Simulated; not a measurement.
# Ti2C: altered inputs and their outcomes, part 2 of 2

Aim, for Ti2C: alter the input in ways that users do by mistake, and trace each outcome to its cause.

DFT PBE, scalar-relativistic, plane waves, PAW. The steps go on from the part before.

The input of step 2, to which the differences refer:

```yaml
crystal:
  lattice:
    - [1.540698181, 0.8895225095, 4.8137698526]
    - [-1.540698181, 0.8895225095, 4.8137698526]
    - [0.0, -1.779045019, 4.8137698526]
  atoms:
    - { symbol: Ti, position: [0.24549783, 0.24549783, 0.24549783] }
    - { symbol: Ti, position: [0.75450217, 0.75450217, 0.75450217] }
    - { symbol: C, position: [0.5, 0.5, 0.5] }
basis:
  ecutwfc: 420
kpoints:
  mp_grid: { grid: [18, 18, 18] }
hamiltonian:
  xc: pbe
scf:
  occupations: { method: gaussian, width: 0.1 }
output:
  forces: true
  stress: true
  eigenvalues: true
  populations: true
```

### 5 Trial 3: the input is changed

Changes to input.yaml since step 2:

```diff
@@ -16,3 +16,3 @@
 scf:
-  occupations: { method: gaussian, width: 0.1 }
+  occupations: { method: fixed }
 output:
@@ -21,2 +21 @@
   eigenvalues: true
-  populations: true
```

On the command line:

```sh
dft run input.yaml --threads 1 --pin off --max-ram 2560MiB --backend cpu --events-out ev --progress --plain --runs-dir out
```

Standard output:

```text
Warning: RAYON_NUM_THREADS=1 ignored (pool sized by the plan → 1); use --threads N
basis.fft_grid_basis auto: the FFT boxes are laid along the combinations [[1, 0, -1], [0, 1, -1], [0, 0, 1]] of the cell's own vectors, 3.081, 3.081 and 5.132 Å long. The dense box has 24×24×36 points. Along the cell's own vectors, as sized, it would have 36×36×36, 2.25 times as many. Of the 12 symmetry operations that the crystal satisfies within crystal.symmetry.tolerance (time reversal apart; of a slab, those that keep its plane) the dense box along the cell's own vectors carries 12, and the one as laid loses 8 of those. basis.fft_grid_basis: typed keeps the cell's own vectors: state it where this run's energies or levels are differenced outside the engine with another run's, or held beside a run that keeps those vectors.
Engine: dft, aarch64-unknown-linux-gnu
Pseudopotentials: kind: paw
Pseudopotential: Ti, paw, valence charge 12, recommended cutoff 420 eV (normal), Ti.paw
Pseudopotential: C, paw, valence charge 4, recommended cutoff 420 eV (normal), C.paw
Functional definition: PBE
  parameter kappa = 0.804
  parameter beta = 0.06672455060314922
  exchange = pbe_x(kappa = kappa, mu = beta*pi^2/3)
  correlation = pbe_c(beta = beta)
Crystal: 3 atoms, lattice volume = 39.583 Å³
Basis set: ecut = 420 eV, 785 PW (Γ), FFT grids on a1−a3, a2−a3, a3, exchange–correlation on 48×48×72 points (8 copies of the dense FFT grid, shifted against one another)
Bands: 18, of which v1, the nominal top of the filled ones, is band 14 counted from 1 (13 counted from 0)
Symmetry: 12 space group operations
Space group: R-3m (ITA 166), of the structure as read, at distance tolerance 3.4e-5 Å
k-points: 580 of 5832
Non-local potential: Ti, projectors of the file, l = 0: 3, l = 1: 2, l = 2: 3, l = 3: 1
Non-local potential: C, projectors of the file, l = 0: 2, l = 1: 2, l = 2: 1
PAW form: soft (Blöchl's): semilocal exchange-correlation on the pseudo side does not see the compensation charge
PAW one-centre angular grid: Ti, 590 points (default); XC on 64 Gauss nodes
PAW one-centre angular grid: C, 110 points (default); XC on 64 Gauss nodes
Initial density: superposition of atomic densities (neutral atoms: chi_scale 0, normalization atom), corrected by the library's trained network
Initial wavefunctions: pseudopotential atomic-orbital guess
Functional: x = pbe(κ = 0.804, μ = 0.2195149727645171), c = pbe(β = 0.06672455060314922)
SCF iter   1: F=—  HF=-5252.180409 eV  |F-HF|=—  |Δ(HF+E_count)|=         —  Δρ=9.75e-3  dr2=5.02e-2  ethr=1.77e-3  ⟨swp⟩=3.2  Hψ=42003  notcnv=0  defer=1108
preconditioner: auto → none  [insulator: Δε(μ)=0.000 eV  Ē_g=5.228 eV  n_scr=14 (ndim 8)  ℏωp=20.4 eV  f_vac=0.000  ε∞_Penn≈16.3]
SCF iter   2: F=—  HF=-5252.171598 eV  |F-HF|=—  |Δ(HF+E_count)|=   8.81e-3  Δρ=6.58e-3  dr2=2.93e-2  ethr=1.79e-4  ⟨swp⟩=2.0  Hψ=18200  notcnv=0  defer=1155
SCF iter   3: F=—  HF=-5252.166825 eV  |F-HF|=—  |Δ(HF+E_count)|=   4.77e-3  Δρ=3.46e-3  dr2=5.68e-3  ethr=1.05e-4  ⟨swp⟩=2.0  Hψ=15082  notcnv=0  defer=1158
SCF iter   4: F=—  HF=-5252.165919 eV  |F-HF|=—  |Δ(HF+E_count)|=   9.06e-4  Δρ=1.24e-3  dr2=4.25e-4  ethr=2.03e-5  ⟨swp⟩=2.0  Hψ=14723  notcnv=0  defer=1160
SCF iter   5: F=—  HF=-5252.165916 eV  |F-HF|=—  |Δ(HF+E_count)|=   3.21e-6  Δρ=4.89e-4  dr2=3.49e-5  ethr=1.52e-6  ⟨swp⟩=2.0  Hψ=12888  notcnv=0  defer=670
SCF iter   6: F=—  HF=-5252.165943 eV  |F-HF|=—  |Δ(HF+E_count)|=   2.70e-5  Δρ=5.25e-5  dr2=5.28e-7  ethr=1.25e-7  ⟨swp⟩=2.0  Hψ=11781  notcnv=0
SCF iter   7: F=-5252.165943 eV  HF=-5252.165943 eV  |F-HF|=3.62e-9  |Δ(HF+E_count)|=   1.93e-7  Δρ=6.86e-6  dr2=7.36e-9  ethr=3.57e-10  ⟨swp⟩=5.6  Hψ=41662  notcnv=0
WARN: a fill by count may have filled part of one level: at k-index 0 the highest filled band, 13.807048 eV, and the lowest empty band, 13.807048 eV, stand 1.776e-15 eV apart, within the solve's uncertainty, 3.162e-4 eV. If they are one level, whatever splits it, however little, can move the result. A smearing (`scf.occupations.method` with a `width`) well over the split that the run's distortions make, where the deck can take one, can fill the level evenly. On an open shell (a free atom, a radical) an even fill, a smearing's or one that the run's symmetry operations hold, can lie tenths of an eV above a state that splits the level, and an energy difference taken against it is then off by as much. To look for that state on an open shell, re-run with `crystal.symmetry.detect: false`, without `crystal.symmetry.time_reversal: true` (on a non-collinear deck from a starting moment too), where the deck allows it, and compare the energies; that run can end on one of several states, or fail to converge. If the gap is true, a tighter SCF threshold (`scf.convergence.dr2_threshold`, or `saddle.dr2_threshold`, `phonons.dr2_threshold` by `fd` or `hamiltonian.hubbard.lr.dr2_threshold` where that key governs the SCF) lowers that uncertainty; where it stays it is the eigensolver's: a larger `scf.n_extra_bands` or, on support functions, `scf.eigensolver.kind: davidson` lowers it. See `scf.occupations.method`, Limitations, in the input reference
SCF 1 converged in 7 iterations: F = -5252.165943 eV  dr2 = 7.36e-9
SCF converged after 7 iterations
Free energy (F): -5252.165943 eV
Harris-Foulkes:  -5252.165943 eV  (|F-HF|=3.62e-9)
Internal energy: -5252.165943 eV  (E = F + TS)
E sigma→0 (E₀):  -5252.165943 eV
Fermi energy:    13.962958 eV
--- Per-component energies (eV) ---
  E_band       = -293.827385
  E_kinetic    = 635.121661
  E_local      = -1769.106380  (includes V_loc(G=0)·N_el)
  E_nonlocal   = 40.194411
  E_hartree    = 726.108832
  E_xc         = -244.852128
  E_vxc        = -305.989996  (∫ρ·V_xc dr)
  E_paw        = -2192.992023  (= ΣΔE_a)
  E_vpaw       = -346.265450  (= ΣTr[D̂ρ^β])
  E_aug_tail   = 0.000274  (compensation charges beyond the density's cutoff)
  E_ewald      = -2446.640590
  E_smearing   = -0.000000  (= −TS)
  E_closure    = 0.000000  (closes the sum)
  Σ components = -5252.165943   (vs F -5252.165943, Δ=0.00e0)
--- Forces (eV/Å), atoms counted from 1 ---
  atom   1  Ti     0.00000000    -0.00000000     0.09563308
  atom   2  Ti     0.00000000     0.00000000    -0.09563308
  atom   3  C      0.00000000     0.00000000     0.00000000
  max |Σ_I F_I| component: 2.78e-17 eV/Å
--- Stress (GPa, compression-positive) ---
        0.448655       0.000000       0.000000
        0.000000       0.448655      -0.000000
        0.000000      -0.000000       1.144573
  P = ⅓ Tr σ = 0.6806 GPa (6.806 kbar)
--- Band table (eV; the first three rows and the last of 580) ---
  k-point 0: bands = ["-43.3938", "-43.2928", "-19.9957", "-19.4553", "-19.4553", "-19.4331", "-19.3790", "-19.3790", "1.9267", "8.4642", "10.7649", "10.7649", "11.2104", "13.8070", "13.8070", "14.3184", "15.2516", "15.2516"]
  k-point 1: bands = ["-43.3918", "-43.2923", "-19.9904", "-19.4670", "-19.4577", "-19.4339", "-19.3895", "-19.3813", "1.9703", "8.5209", "10.5189", "10.7763", "11.4165", "13.7544", "13.8398", "14.3379", "15.1257", "15.2589"]
  k-point 2: bands = ["-43.3858", "-43.2907", "-19.9747", "-19.4978", "-19.4646", "-19.4396", "-19.4193", "-19.3880", "2.0961", "8.6855", "10.1415", "10.8060", "11.6640", "13.6022", "13.9355", "14.3990", "14.8254", "15.2918"]
  k-point 579: bands = ["-43.3660", "-43.3211", "-19.8201", "-19.6183", "-19.4316", "-19.4316", "-19.4031", "-19.4031", "2.1883", "7.6438", "10.9165", "10.9165", "12.3893", "13.4561", "14.1852", "14.1852", "15.0733", "15.0733"]
```

Wall time 24 s (1 thread of Arm Neoverse V1, shared host); peak memory 0.58 GiB.

What went wrong: The run ends without an error, yet its numbers are not those of the crystal and state that were meant. The fault is fixed occupations on a metal. Bands cross the Fermi level, so no fixed count of filled bands holds at every k-point. It gives an energy at zero smearing 22.1 meV per atom above the sound run's, a pressure of 0.7 GPa against 0.6 and a largest force of 0.10 eV/Å against 0.00. The cure is a smearing.

### 6 Trial 4: an altered input

Changes to input.yaml since step 2:

```diff
@@ -14,3 +14,3 @@
 hamiltonian:
-  xc: pbe
+  xc: PW91x
 scf:
@@ -21,2 +21 @@
   eigenvalues: true
-  populations: true
```

On the command line:

```sh
dft run input.yaml --threads 1 --pin off --max-ram 2560MiB --backend cpu --events-out ev --progress --plain --runs-dir out
```

Standard output:

```text
Error: YAML parse error: error: line 15 column 7: hamiltonian.xc: unknown variant `PW91x`, expected one of `lda`, `lda-pw`, `pw92`, `pbe`, `pbesol`, `rpbe`, `revpbe`, `blyp`, `pbe0`, `revpbe0`, `b3lyp`, `b3lyp5`, `hse06`, `wpbeh`, `hiss`, `lc_wpbe`, `cam_b3lyp`, `hf`, `r2scan`, `r2scanh`, `r2scan0`, `r2scan50`
  --> <input>:15:7
   |
13 |   mp_grid: { grid: [18, 18, 18] }
14 | hamiltonian:
15 |   xc: PW91x
   |       ^ hamiltonian.xc: unknown variant `PW91x`, expected one of `lda`, `lda-pw`, `pw92`, `pbe`, `pbesol`, `rpbe`, `revpbe`, `blyp`, `pbe0`, `revpbe0`, `b3lyp`, `b3lyp5`, `hse06`, `wpbeh`, `hiss`, `lc_wpbe`, `cam_b3lyp`, `hf`, `r2scan`, `r2scanh`, `r2scan0`, `r2scan50`
16 | scf:
17 |   occupations: { method: gaussian, width: 0.1 }
   |
```

Run time: 0.02 s. Hardware: 1 thread of Arm Neoverse V1, shared host; peak memory 0.021 GiB.

What went wrong: The input was turned down. The fault is a functional's name that the program doesn't know. The name isn't in the program's list. The cure is a listed name.

### 7 Trial 5

Changes to input.yaml since step 2:

```diff
@@ -17,2 +17,3 @@
   occupations: { method: gaussian, width: 0.1 }
+  n_extra_bands: 0
 output:
@@ -21,2 +22 @@
   eigenvalues: true
-  populations: true
```

On the command line:

```sh
dft run input.yaml --threads 1 --pin off --max-ram 2560MiB --backend cpu --events-out ev --progress --plain --runs-dir out
```

Standard output:

```text
Error: inconsistent input (scf.n_extra_bands, scf.occupations.method): n_bands = 14 leaves no empty band above the 14 bands per channel that the deck's 28 electrons occupy, and the occupations search for the Fermi level (a smearing at a finite width, or tetrahedra): a level found among occupied bands alone can fill a metal as an insulator; raise scf.n_extra_bands until at least 15 bands are solved (omitted, it auto-derives to 18) (see scf.n_extra_bands in the input reference)
```

Wall time 0.07 s (1 thread of Arm Neoverse V1, shared host); peak memory 0.073 GiB.

What went wrong: The input was turned down. The fault is no empty bands beside a smearing. A smearing spreads electrons over states above the Fermi level, and these must be among the bands solved. Remedy: more bands, as the default count gives.

### 8 Trial 6: the input is changed

Input file input.yaml:

```yaml
crystal:
  lattice:
    - [1.540698181, 0.8895225095, 4.8137698526]
    - [-1.540698181, 0.8895225095, 4.8137698526]
    - [0.0, -1.779045019, 4.8137698526]
  atoms:
    - { symbol: Ti, position: [0.5, 0.5, 0.5] }
    - { symbol: Ti, position: [0.75450217, 0.75450217, 0.75450217] }
    - { symbol: C, position: [0.24549783, 0.24549783, 0.24549783] }
basis:
  ecutwfc: 420
kpoints:
  mp_grid: { grid: [18, 18, 18] }
hamiltonian:
  xc: pbe
scf:
  occupations: { method: gaussian, width: 0.1 }
  max_iter: 91
output:
  forces: true
  stress: true
  eigenvalues: true
```

On the command line:

```sh
dft run input.yaml --threads 1 --pin off --max-ram 2560MiB --backend cpu --events-out ev --progress --plain --runs-dir out
```

Standard output:

```text
Warning: RAYON_NUM_THREADS=1 ignored (pool sized by the plan → 1); use --threads N
basis.fft_grid_basis auto: the FFT boxes are laid along the combinations [[1, 0, -1], [0, 1, -1], [0, 0, 1]] of the cell's own vectors, 3.081, 3.081 and 5.132 Å long. The dense box has 24×24×36 points. Along the cell's own vectors, as sized, it would have 36×36×36, 2.25 times as many. Of the 6 symmetry operations that the crystal satisfies within crystal.symmetry.tolerance (time reversal apart; of a slab, those that keep its plane) the dense box along the cell's own vectors carries 6, and the one as laid loses 4 of those. basis.fft_grid_basis: typed keeps the cell's own vectors: state it where this run's energies or levels are differenced outside the engine with another run's, or held beside a run that keeps those vectors.
Engine: dft, aarch64-unknown-linux-gnu
Pseudopotentials: kind: paw
Pseudopotential: Ti, paw, valence charge 12, recommended cutoff 420 eV (normal), Ti.paw
Pseudopotential: C, paw, valence charge 4, recommended cutoff 420 eV (normal), C.paw
Functional definition: PBE
  parameter kappa = 0.804
  parameter beta = 0.06672455060314922
  exchange = pbe_x(kappa = kappa, mu = beta*pi^2/3)
  correlation = pbe_c(beta = beta)
Crystal: 3 atoms, lattice volume = 39.583 Å³
Basis set: ecut = 420 eV, 785 PW (Γ), FFT grids on a1−a3, a2−a3, a3, exchange–correlation on 48×48×72 points (8 copies of the dense FFT grid, shifted against one another)
Bands: 18, of which v1, the nominal top of the filled ones, is band 14 counted from 1 (13 counted from 0)
Symmetry: 6 space group operations
Space group: R3m (ITA 160), of the structure as read, at distance tolerance 3.4e-5 Å
k-points: 580 of 5832 (time reversal used)
Non-local potential: Ti, projectors of the file, l = 0: 3, l = 1: 2, l = 2: 3, l = 3: 1
Non-local potential: C, projectors of the file, l = 0: 2, l = 1: 2, l = 2: 1
PAW form: soft (Blöchl's): semilocal exchange-correlation on the pseudo side does not see the compensation charge
PAW one-centre angular grid: Ti, 590 points (default); XC on 64 Gauss nodes
PAW one-centre angular grid: C, 110 points (default); XC on 64 Gauss nodes
Initial density: superposition of atomic densities (neutral atoms: chi_scale 0, normalization atom), corrected by the library's trained network
Initial wavefunctions: pseudopotential atomic-orbital guess
Functional: x = pbe(κ = 0.804, μ = 0.2195149727645171), c = pbe(β = 0.06672455060314922)
SCF iter   1: F=—  HF=-5244.476459 eV  |F-HF|=—  |Δ(HF+E_count)|=         —  Δρ=1.24e-2  dr2=3.09e-2  ethr=1.77e-3  ⟨swp⟩=4.2  Hψ=44169  notcnv=0
preconditioner: auto → Kerker (q_TF=auto, 2.575 Å⁻¹)  [metal: Δε(μ)=0.004 eV  Ē_g=4.854 eV  σ=0.100 eV  W_gap=0.02  n_scr=14 (ndim 8)  ℏωp=20.4 eV  f_vac=0.000  D(μ)=2.44/eV (n_scr^D=28)]
SCF iter   2: F=—  HF=-5244.469909 eV  |F-HF|=—  |Δ(HF+E_count)|=   6.55e-3  Δρ=6.31e-3  dr2=8.76e-3  ethr=1.10e-4  ⟨swp⟩=1.2  Hψ=15393  notcnv=0
SCF iter   3: F=—  HF=-5244.468923 eV  |F-HF|=—  |Δ(HF+E_count)|=   9.86e-4  Δρ=1.06e-3  dr2=3.78e-4  ethr=3.13e-5  ⟨swp⟩=2.0  Hψ=14098  notcnv=0
SCF iter   4: F=—  HF=-5244.468998 eV  |F-HF|=—  |Δ(HF+E_count)|=   7.45e-5  Δρ=2.95e-4  dr2=4.67e-5  ethr=1.35e-6  ⟨swp⟩=2.7  Hψ=14901  notcnv=0
SCF iter   5: F=—  HF=-5244.469011 eV  |F-HF|=—  |Δ(HF+E_count)|=   1.30e-5  Δρ=1.27e-4  dr2=8.97e-6  ethr=1.67e-7  ⟨swp⟩=2.0  Hψ=13230  notcnv=0
SCF iter   6: F=—  HF=-5244.469012 eV  |F-HF|=—  |Δ(HF+E_count)|=   1.12e-6  Δρ=4.21e-5  dr2=6.55e-7  ethr=3.20e-8  ⟨swp⟩=2.0  Hψ=13357  notcnv=0
SCF iter   7: F=-5244.469012 eV  HF=-5244.469012 eV  |F-HF|=2.99e-8  |Δ(HF+E_count)|=   3.48e-7  Δρ=1.06e-5  dr2=4.33e-8  ethr=3.57e-10  ⟨swp⟩=5.3  Hψ=44706  notcnv=0
SCF 1 converged in 7 iterations: F = -5244.469012 eV  dr2 = 4.33e-8
SCF converged after 7 iterations
Free energy (F): -5244.469012 eV
Harris-Foulkes:  -5244.469012 eV  (|F-HF|=2.99e-8)
Internal energy: -5244.456539 eV  (E = F + TS)
E sigma→0 (E₀):  -5244.462776 eV
Entropy (-TS):   -0.012473 eV (-4.158 meV/atom)
Fermi energy:    12.841212 eV
--- Per-component energies (eV) ---
  E_band       = -296.092290
  E_kinetic    = 646.928204
  E_local      = -2329.350493  (includes V_loc(G=0)·N_el)
  E_nonlocal   = 52.130211
  E_hartree    = 999.592230
  E_xc         = -244.835419
  E_vxc        = -306.111040  (∫ρ·V_xc dr)
  E_paw        = -2200.702912  (= ΣΔE_a)
  E_vpaw       = -358.872938  (= ΣTr[D̂ρ^β])
  E_aug_tail   = 0.000253  (compensation charges beyond the density's cutoff)
  E_ewald      = -2168.218615
  E_smearing   = -0.012473  (= −TS)
  E_closure    = -0.000000  (closes the sum)
  Σ components = -5244.469012   (vs F -5244.469012, Δ=0.00e0)
--- Forces (eV/Å), atoms counted from 1 ---
  atom   1  Ti     0.00000000     0.00000000     8.04412276
  atom   2  Ti     0.00000000    -0.00000000    -7.60213566
  atom   3  C      0.00000000    -0.00000000    -0.44216702
  max |Σ_I F_I| component: 1.80e-4 eV/Å
--- Stress (GPa, compression-positive) ---
       26.383125       0.000000       0.000000
        0.000000      26.383125       0.000000
        0.000000       0.000000       3.512696
  P = ⅓ Tr σ = 18.7596 GPa (187.596 kbar)
--- Band table (eV; the first three rows and the last of 580) ---
  k-point 0: bands = ["-44.2086", "-42.4725", "-20.5550", "-20.5550", "-20.3617", "-19.0520", "-18.7373", "-18.7373", "2.1614", "9.0513", "10.3795", "10.6619", "10.6619", "11.5763", "11.5763", "13.8430", "15.0409", "15.0409"]
  k-point 1: bands = ["-44.1981", "-42.4816", "-20.5899", "-20.5678", "-20.3681", "-19.0299", "-18.7306", "-18.7279", "2.2051", "9.0334", "10.3281", "10.6755", "10.6896", "11.6518", "11.6768", "13.9188", "14.9005", "14.9934"]
  k-point 2: bands = ["-44.1673", "-42.5083", "-20.6791", "-20.6042", "-20.3930", "-18.9747", "-18.7079", "-18.7015", "2.3318", "8.9918", "10.1843", "10.7239", "10.8014", "11.8638", "11.9291", "14.0868", "14.5879", "14.8688"]
  k-point 579: bands = ["-44.2079", "-42.4735", "-20.5558", "-20.5558", "-20.3477", "-19.0690", "-18.7361", "-18.7361", "2.4457", "7.9500", "10.3028", "10.5611", "10.5611", "11.6098", "11.6098", "15.3226", "15.3226", "15.9563"]
```

It took 39 s on 1 thread of Arm Neoverse V1, shared host; peak memory 0.68 GiB.

**Diagnosis.** The run ends without an error, yet its numbers are not those of the crystal and state that were meant. The fault is two atoms' positions swapped. Two unlike atoms sit on each other's sites. It gives an energy at zero smearing 2.59 eV per atom above the sound run's, a pressure of 18.8 GPa against 0.6 and a largest force of 8.04 eV/Å against 0.00. The cure is the atoms on their own sites.

### 9 What came out

The summary covers parts 1 to 2.

```
quantity                                                                  value
 trial 1  Cartesian positions typed as fractional ones: converged, wrong result
 trial 2       a cutoff far under the potentials' need: converged, wrong result
 trial 3                  fixed occupations on a metal: converged, wrong result
 trial 4             a functional's name that the program doesn't know: refused
 trial 5                              no empty bands beside a smearing: refused
 trial 6                  two atoms' positions swapped: converged, wrong result
```

**Reading.** Of the 6 altered inputs in this session: 2 refused and 4 finished with a wrong result. In some runs cutoff or mesh lie under the advised values, so their numbers carry a basis error.
